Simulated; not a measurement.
Molecular dynamics of Li7Zr4Te4O24, charge -1

input.yaml

```yaml
accuracy: low
crystal:
  lattice:
    - [-5.1732, -2.986748, 4.616933]
    - [5.1732, -2.986748, 4.616933]
    - [0.0, 5.973497, 4.616933]
  atoms:
    - { symbol: Li, position: [0.2526494, 0.24744092, 0.22460729] }
    - { symbol: Li, position: [0.77781733, 0.7844211, 0.8140919] }
    - { symbol: Zr, position: [-0.00623964, -0.02768371, 0.01074623] }
    - { symbol: Te, position: [0.49787779, 0.47940612, 0.49396647] }
    - { symbol: O, position: [0.55096972, 0.3978377, 0.25985627] }
    - { symbol: O, position: [0.26936254, 0.57568562, 0.43165614] }
    - { symbol: O, position: [0.38495083, 0.2561418, 0.54572091] }
    - { symbol: O, position: [0.76822843, 0.4340307, 0.55125621] }
    - { symbol: O, position: [0.57754575, 0.71395699, 0.43857641] }
    - { symbol: O, position: [0.42970943, 0.52956666, 0.72896276] }
    - { symbol: Li, position: [0.63831433, 0.72402415, 0.21319248] }
    - { symbol: Li, position: [0.18449597, 0.19025514, 0.70803368] }
    - { symbol: Zr, position: [0.48074891, 0.4759979, -0.01739744] }
    - { symbol: Te, position: [1.01044801, 1.01653609, 0.498746] }
    - { symbol: O, position: [0.06924173, 0.94302375, 0.27531929] }
    - { symbol: O, position: [0.76375349, 0.03766598, 0.43633246] }
    - { symbol: O, position: [0.91747, 0.7599866, 0.56400458] }
    - { symbol: O, position: [0.22599408, 0.9242551, 0.58354728] }
    - { symbol: O, position: [0.0985019, 0.24312738, 0.45188701] }
    - { symbol: O, position: [0.93533563, 0.06900207, 0.74958599] }
    - { symbol: Li, position: [0.81163167, 0.308982, 0.78177839] }
    - { symbol: Zr, position: [0.49434829, 0.00867417, 0.51999256] }
    - { symbol: Te, position: [0.99799887, 0.48531493, 0.99275336] }
    - { symbol: O, position: [0.04878234, 0.43974536, 0.75571161] }
    - { symbol: O, position: [0.76282711, 0.52854516, 0.94765207] }
    - { symbol: O, position: [0.97063695, 0.2450118, 0.0841514] }
    - { symbol: O, position: [0.2387559, 0.41498918, 0.06038981] }
    - { symbol: O, position: [0.046974, 0.73260707, 0.92775532] }
    - { symbol: O, position: [0.90486533, 0.58042571, 0.20347223] }
    - { symbol: Li, position: [0.21851821, 0.7381548, 0.74119897] }
    - { symbol: Li, position: [0.68862025, 0.18211052, 0.21059272] }
    - { symbol: Zr, position: [-0.00733452, 0.52926092, 0.47876168] }
    - { symbol: Te, position: [0.48450876, 1.00967413, 0.99150916] }
    - { symbol: O, position: [0.5709232, 0.93258086, 0.75479003] }
    - { symbol: O, position: [0.25766851, 0.09789516, 0.94896678] }
    - { symbol: O, position: [0.45474102, 0.76654334, 0.02195008] }
    - { symbol: O, position: [0.74751237, 0.93052165, 0.05840205] }
    - { symbol: O, position: [0.61849027, 0.23719625, 0.92727585] }
    - { symbol: O, position: [0.43395828, 0.070267, 0.22346395] }
total_charge: -1
basis:
  ecutwfc: 420.0
kpoints:
  mp_grid: { grid: [2, 2, 2] }
hamiltonian:
  xc: pbe
scf:
  occupations: { method: fermi_dirac, width: 0.05 }
  lower_state_search: "off"
md:
  timestep: 1
  n_steps: 400
  ensemble: nvt_langevin
  temperature: 1170.0
  initial_velocities: maxwell_boltzmann
  seed: 312582
  friction: 0.01
```

Command:

```bash
$ dft run input.yaml --threads 4 --pin off --max-ram 10240MiB --backend cpu --events-out ev --progress --plain --runs-dir out
```

It goes on from the last frame of an earlier run, with new velocities.

Output, in part (step lines):

```
md step     0: t =     0.00 fs  T =  1140.0 K  F+E_penalty+E_count = -59711.24480710 eV  E_kin = 5.746900 eV  (11 SCF iters)
md step     1: t =     1.00 fs  T =  1151.7 K  F+E_penalty+E_count = -59711.08601493 eV  E_kin = 5.805733 eV  (9 SCF iters)
md step     2: t =     2.00 fs  T =  1138.0 K  F+E_penalty+E_count = -59710.93090514 eV  E_kin = 5.736653 eV  (9 SCF iters)
md step     3: t =     3.00 fs  T =  1097.8 K  F+E_penalty+E_count = -59710.79322605 eV  E_kin = 5.533931 eV  (9 SCF iters)
md step     4: t =     4.00 fs  T =  1069.9 K  F+E_penalty+E_count = -59710.68685166 eV  E_kin = 5.393520 eV  (9 SCF iters)
md step     5: t =     5.00 fs  T =  1053.7 K  F+E_penalty+E_count = -59710.64226881 eV  E_kin = 5.311857 eV  (6 SCF iters)
md step     6: t =     6.00 fs  T =  1082.7 K  F+E_penalty+E_count = -59710.67712831 eV  E_kin = 5.457973 eV  (6 SCF iters)
md step     7: t =     7.00 fs  T =  1147.0 K  F+E_penalty+E_count = -59710.78311918 eV  E_kin = 5.782267 eV  (7 SCF iters)
[... lines left out ...]
```

The steps, from the saved trajectory:

```
time (fs)  T (K)  potential energy less start (eV)
        0   1140                             0.000
       13   1495                            -1.250
       26   1393                            -0.730
       39   1339                            -1.061
       52   1344                            -1.016
       65   1106                            -0.083
       78   1230                            -0.898
       91   1227                            -0.805
      104   1304                            -0.945
      117    967                             1.173
      130   1368                            -0.238
      143   1074                             0.348
      156   1477                            -0.995
      169    955                             0.100
      182   1039                            -0.352
      195   1317                            -2.078
      208   1096                            -1.317
      221   1111                            -1.696
      234   1152                            -1.678
      247   1200                            -1.148
      260   1102                            -0.687
      273   1148                            -0.720
      286   1344                            -1.059
      299   1255                            -0.294
      312   1381                            -0.353
      325   1283                            -0.943
      338    954                            -0.301
      351   1141                            -1.430
      364   1144                            -2.077
      377   1106                            -1.296
      390    918                            -0.328
```

All steps were run. A run of 0.4 ps of so small a system gives no equilibrium averages. Limits of this set-up: no spin, though dangling bonds at a vacancy may carry it, a small cell, in which the defect meets its images, low accuracy level, charged cell in a uniform background, uncorrected.

Mean squared displacements from the first frame to the last, about the centre of mass: Li 0.67 Å², Zr 0.08 Å², Te 0.04 Å², O 0.12 Å².

Last frame:

```xyz
39
Lattice="-5.1732 -2.9867 4.6169 5.1732 -2.9867 4.6169 0.0000 5.9735 4.6169" Properties=species:S:1:pos:R:3
Li -0.482 0.076 3.738
Li -0.305 -0.112 11.142
Zr -0.211 -0.099 -0.084
Te -0.157 0.164 6.670
O -0.940 -1.353 5.735
O 1.298 0.284 5.608
O -1.233 1.412 5.836
O -1.581 -0.149 8.050
O 0.646 -0.933 8.029
O 0.528 1.534 7.834
Li -0.007 -2.893 7.409
Li -0.235 3.025 6.239
Zr -0.087 -2.889 4.359
Te -0.286 -3.024 11.483
O 4.203 -1.113 5.450
O -3.877 0.304 5.771
O -1.333 -1.718 10.496
O 3.427 0.060 8.143
O 0.890 1.653 3.066
O -4.646 1.517 7.931
Li -2.384 1.538 8.217
Zr -2.936 1.445 4.450
Te -2.824 1.718 11.277
O 1.459 3.153 5.667
O -1.280 1.671 10.139
O -3.683 -2.926 5.651
O 0.936 -1.495 3.399
O 3.316 3.320 7.955
O -2.200 -2.979 7.869
Li 2.504 1.576 7.333
Li -3.012 -1.247 6.166
Zr 2.458 1.478 4.465
Te 2.208 1.413 11.335
O 1.556 0.133 10.252
O -1.248 4.720 5.816
O 1.238 -3.217 5.923
O 0.717 -4.574 7.951
O -1.916 3.119 7.816
O -2.386 -0.123 3.347
```

The run took 26 min on 4 threads of Intel(R) Xeon(R) 6975P-C (Granite Rapids), on a shared host, peak memory 2.4 GiB.
